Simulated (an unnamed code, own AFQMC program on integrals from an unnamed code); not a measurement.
# GeHO (doublet): quantum Monte Carlo beside coupled cluster at angle O2–Ge1–H3 = 68.7°, cc-pVDZ, part 2 of 2

unnamed code, Gaussian basis, and an in-house AFQMC program on its integrals; all values are calculated; cc-pVDZ, frozen cores. Earlier steps stand in the parts before.

## Step 9: CCSDT(Q) on UHF

Input file in.yaml:

```yaml
crystal:
  periodic: [false, false, false]
  atoms:
    - {symbol: Ge, position_ang: [0.000000, -0.151100, 0.261162]}
    - {symbol: O, position_ang: [0.000000, 0.595289, -1.211952]}
    - {symbol: H, position_ang: [0.000000, 1.440224, 0.416356]}
basis:
  gaussian: {orbitals: cc-pVDZ}
magnetization: {spin_polarized: true, initial_magnetization: 1}
correlation: {method: ccsdt_q, electrons: outside_noble_gas}
```

Run with:

```console
$ dft run in.yaml --threads 1 --pin off --events-out ev --progress --plain --max-ram 1382MiB
```

Standard output (excerpt; [...] marks lines left out):

```text
Functional definition: HF
  name "HF"
  cite "Fock, Z. Phys. 61, 126 (1930) doi:10.1007/BF01340294"
  parent pbe
[...]
884 factors; integrals over basis functions are off by at most 1.3e-7 eV
[...]
mean field -58523.62811582 eV, -2150.7036645166 hartree, gradient 3.0e-6 eV, S^2 0.776384; 8 other end points of the search recorded, 0 dependent functions left out
determinant -58523.62811582 eV, -2150.7036645166 hartree, with singles and doubles -58530.91907074 eV, -2150.9716021679 hartree
determinant -58521.58731477 eV, -2150.6286664611 hartree, with singles and doubles -58528.19887180 eV, -2150.8716367007 hartree
determinant -58521.28787265 eV, -2150.6176621663 hartree, with singles and doubles -58528.02041106 eV, -2150.8650783894 hartree
determinant -58520.87210086 eV, -2150.6023828347 hartree, with singles and doubles -58527.79112234 eV, -2150.8566521843 hartree
determinant -58520.13370018 eV, -2150.5752471103 hartree, with singles and doubles -58526.38133929 eV, -2150.8048436129 hartree
15 core orbitals not correlated: weight in the atoms' cores, before any rotation towards them, 0.976 or more for the frozen orbitals, at most 0.024 for the correlated occupied ones
reference -58523.62811582 eV, -2150.7036645166 hartree; 6, 5 occupied and 25, 26 virtual orbitals, 884 factors
second order -6.39415157 eV of doubles, -0.00000000 eV of singles
cycle   1  -6.72986730 eV  change   -3.4e-1 eV  update   1.2e-1
[...]
cycle  23  -7.59914535 eV  change    9.3e-7 eV  update   1.2e-6
perturbative correction -0.04040300 eV, -0.0014847830 hartree
Total energy: -58531.26766418 eV, -2150.9844127405 hartree
```

It took 18 s on 1 thread of Arm Neoverse V2, shared host; peak memory 0.26 GiB.

From the report: ⟨S²⟩ of the determinant 0.776 (pure doublet: 0.75); correlation -7.6395 eV; T1 0.062; largest double amplitude 0.09.

## Step 10: Phaseless AFQMC, CISD trial on UHF

It reads the integrals that the CCSD(T) run on this determinant wrote.

Run with:

```console
$ afqmc ham --method phaseless --trial cisd --walkers 60 --populations 1 --least-time 40 --time-step 0.005 --steps-per-block 50 --equilibration-blocks 28 --max-blocks 300 --target-error 0.0004 --factor-cut 1e-05 --start spin_pure --seed 2055 --release-times 0.24,0.51,0.99,1.62,2.4 --release-step 0.03 --release-every 4 --taylor-order 6
```

Standard output:

```text
orbitals 31  electrons 6 5  factors 242 of 502
reference energy -2150.70365713 Eh
CCSD correlation -0.26840483 Eh in 17 cycles, weight of the determinant in the CISD state 0.8184
energy of the start -2150.971375 Eh
 block  time / (1/Eh)  mean weight  energy / Eh
     1     0.250  1.0011  -2150.969825
     2     0.500  0.9996  -2150.977297
     3     0.750  1.0041  -2150.974011
     4     1.000  1.0000  -2150.977996
     5     1.250  1.0004  -2150.974294
     6     1.500  1.0022  -2150.974518
     7     1.750  1.0012  -2150.980085
     8     2.000  1.0047  -2150.979140
     9     2.250  1.0000  -2150.977671
    10     2.500  1.0017  -2150.981443
    17     4.250  1.0033  -2150.985214
    25     6.250  0.9997  -2150.974499
    33     8.250  0.9978  -2150.981587
    41    10.250  1.0017  -2150.995990
    49    12.250  1.0017  -2150.974026
    57    14.250  1.0062  -2150.997292
    65    16.250  0.9969  -2150.984776
    73    18.250  0.9980  -2150.977142
    81    20.250  0.9998  -2150.985309
    89    22.250  0.9989  -2150.980357
    97    24.250  1.0004  -2150.991568
   105    26.250  1.0007  -2150.977491
   113    28.250  0.9994  -2150.978436
   121    30.250  0.9998  -2150.986082
   129    32.250  1.0020  -2150.990304
   137    34.250  1.0005  -2150.988778
   145    36.250  0.9984  -2150.986800
   153    38.250  0.9989  -2150.982719
   161    40.250  0.9997  -2150.989219
   169    42.250  0.9990  -2150.985152
   177    44.250  1.0011  -2150.974640
   185    46.250  1.0019  -2150.988254
   193    48.250  0.9999  -2150.971139
   201    50.250  1.0020  -2150.986473
   209    52.250  0.9992  -2150.974576
   217    54.250  0.9980  -2150.983256
   225    56.250  0.9971  -2150.984977
   233    58.250  0.9982  -2150.981517
   241    60.250  0.9990  -2150.979974
   249    62.250  0.9994  -2150.972167
   257    64.250  0.9994  -2150.977926
   265    66.250  0.9990  -2150.983988
   273    68.250  0.9994  -2150.975407
   281    70.250  1.0017  -2150.981392
   289    72.250  0.9998  -2150.992423
   297    74.250  1.0000  -2150.985039
   305    76.250  0.9986  -2150.978895
   313    78.250  1.0010  -2150.984999
   321    80.250  1.0017  -2150.981565
blocks merged  error / Eh  count
     1  0.000577  300
     2  0.000719  150
     4  0.000832  75
     8  0.000984  37
    16  0.001081  18
    32  0.000938  9
released: time / (1/Eh)  energy / Eh  error  mean overlap
  0.24  -2150.984210  0.000870  1.0030
  0.51  -2150.984675  0.000871  1.0005
  0.99  -2150.982976  0.000900  1.0180
  1.62  -2150.983545  0.000990  1.0208
  2.40  -2150.983039  0.001338  1.0240
energy -2150.984714 +/- 0.001081 Eh
```

Energy -58531.2758 ± 0.0294 eV. Caveats: constraint bias not in the error; error above the target.

## Step 11: Phaseless AFQMC, single-determinant trial on UHF

It reads the integrals that the CCSD(T) run on this determinant wrote.

Run with:

```console
$ afqmc ham --method phaseless --trial hf --walkers 120 --populations 1 --least-time 40 --time-step 0.005 --steps-per-block 20 --equilibration-blocks 112 --max-blocks 600 --target-error 0.0012000000000000001 --factor-cut 1e-05 --start spin_pure --seed 7158 --taylor-order 6
```

Standard output:

```text
orbitals 31  electrons 6 5  factors 242 of 502
reference energy -2150.70365713 Eh
CCSD correlation -0.26840483 Eh in 17 cycles, weight of the determinant in the CISD state 0.8184
energy of the start -2150.704373 Eh
 block  time / (1/Eh)  mean weight  energy / Eh
     1     0.100  1.0013  -2150.775569
     2     0.200  1.0020  -2150.825839
     3     0.300  1.0000  -2150.849759
     4     0.400  0.9997  -2150.869408
     5     0.500  1.0030  -2150.885977
     6     0.600  1.0009  -2150.894908
     7     0.700  1.0029  -2150.917783
     8     0.800  1.0005  -2150.910831
     9     0.900  1.0027  -2150.961079
    10     1.000  1.0010  -2151.000648
    18     1.800  0.9997  -2150.939589
    35     3.500  1.0032  -2150.943652
    52     5.200  1.0017  -2151.066376
    69     6.900  1.0003  -2151.002410
    86     8.600  1.0004  -2150.977328
   103    10.300  0.9987  -2150.995394
   120    12.000  1.0021  -2150.983633
   137    13.700  0.9982  -2150.973519
   154    15.400  0.9985  -2150.962393
   171    17.100  1.0007  -2150.980430
   188    18.800  0.9989  -2150.979884
   205    20.500  1.0049  -2150.971194
   222    22.200  0.9992  -2150.983433
   239    23.900  0.9957  -2150.951979
   256    25.600  1.0005  -2150.969817
   273    27.300  1.0000  -2151.002793
   290    29.000  1.0019  -2150.994828
   307    30.700  0.9979  -2150.945208
   324    32.400  0.9990  -2150.992769
   341    34.100  1.0004  -2150.967810
   358    35.800  0.9984  -2150.975376
   375    37.500  0.9988  -2150.969263
   392    39.200  0.9997  -2150.986514
   409    40.900  1.0019  -2151.020394
   426    42.600  1.0028  -2150.995264
   443    44.300  1.0018  -2150.992120
   460    46.000  1.0009  -2151.007364
   477    47.700  1.0003  -2150.977392
   494    49.400  1.0004  -2150.997986
   511    51.100  1.0010  -2150.979106
   528    52.800  1.0016  -2151.024935
   545    54.500  1.0008  -2151.019880
   562    56.200  0.9983  -2150.975546
   579    57.900  0.9997  -2150.993076
   596    59.600  0.9983  -2150.966652
   613    61.300  0.9984  -2150.999034
   630    63.000  0.9996  -2151.027084
   647    64.700  1.0004  -2150.999409
   664    66.400  0.9990  -2150.958805
   681    68.100  0.9983  -2150.977698
   698    69.800  0.9997  -2151.001161
blocks merged  error / Eh  count
     1  0.000986  600
     2  0.001299  300
     4  0.001594  150
     8  0.001958  75
    16  0.002310  37
    32  0.002645  18
    64  0.002910  9
energy -2150.983119 +/- 0.002645 Eh
```

Energy -58531.2325 ± 0.0720 eV. Caveats: constraint bias not in the error; error above the target.

## Step 12: Free-projection AFQMC, CISD trial on UHF

It reads the integrals that the CCSD(T) run on this determinant wrote.

Run with:

```console
$ afqmc ham --method free --trial cisd --walkers 60 --time-step 0.03 --max-blocks 80 --target-error 0.0004 --factor-cut 1e-05 --seed 7407 --times 0,0.21,0.42,0.81,1.2,1.8,2.4,3 --taylor-order 8
```

Standard output:

```text
orbitals 31  electrons 6 5  factors 242 of 502
reference energy -2150.70365713 Eh
CCSD correlation -0.26840483 Eh in 17 cycles, weight of the determinant in the CISD state 0.8184
repeat  energy at the last time / Eh  error
    10  -2150.981553  0.001367
    20  -2150.982141  0.001313
    30  -2150.983715  0.001179
    40  -2150.983364  0.000924
    50  -2150.982543  0.000801
    60  -2150.982812  0.000732
    70  -2150.983282  0.000743
    80  -2150.983160  0.000691
time / (1/Eh)  energy / Eh  error  mean overlap
  0.00  -2150.971616  0.000364  1.2220
  0.21  -2150.977443  0.000392  1.2130
  0.42  -2150.979687  0.000396  1.2121
  0.81  -2150.981536  0.000465  1.2100
  1.20  -2150.982842  0.000469  1.1985
  1.80  -2150.984226  0.000692  1.2040
  2.40  -2150.982599  0.000732  1.2197
  3.00  -2150.983160  0.000691  1.2488
energy -2150.983160 +/- 0.000691 Eh
```

Hardware: 1 thread of Arm Neoverse V2, shared host.

Energy -58531.2336 ± 0.0188 eV. Caveats: remainder of the start not in the error; error above the target.

## Step 13: AFQMC on the ladder

On the UHF determinant, counted from CCSD(T) (a yardstick, not exact):

```tsv
level	energy (eV)	from CCSD(T) (meV)	statistical error (meV)
HF	-58523.6279	+7552.7	
MP2	-58530.0220	+1158.6	
CCSD	-58530.9316	+249.0	
CCSD(T)	-58531.1806	0.0	
Phaseless AFQMC, CISD trial, step 0.005, 60 walkers	-58531.2758	-95.3	29.4
Phaseless AFQMC, single-determinant trial, step 0.005, 120 walkers	-58531.2325	-51.9	72.0
Free-projection AFQMC, CISD trial, step 0.03, 60 walkers	-58531.2336	-53.0	18.8
```

The functionals' totals stand on their own zeros and serve differences with other points: PBE -58567.846 eV; r2SCAN -58577.117 eV; PBE0 -58568.988 eV; B3LYP -58579.678 eV; wB97M-V -58574.579 eV; B2PLYP -58565.253 eV.

## Step 14: What came out

What follows sums up all 2 parts.

```
                                                     quantity             value
              Phaseless AFQMC, CISD trial on UHF from CCSD(T)  -95.3 ± 29.4 meV
Phaseless AFQMC, single-determinant trial on UHF from CCSD(T)  -51.9 ± 72.0 meV
        Free-projection AFQMC, CISD trial on UHF from CCSD(T)  -53.0 ± 18.8 meV
```

What this shows: On UHF the phaseless walk with the CISD trial lies -95.3 meV from CCSD(T), 3 times its error bar. Free projection has no constraint; at the last time it gives -53.0 ± 18.8 meV, and from a start that isn't spin pure other spins can mix in. Error bars are statistical and leave out the constraint, the time step and what remains of the start.
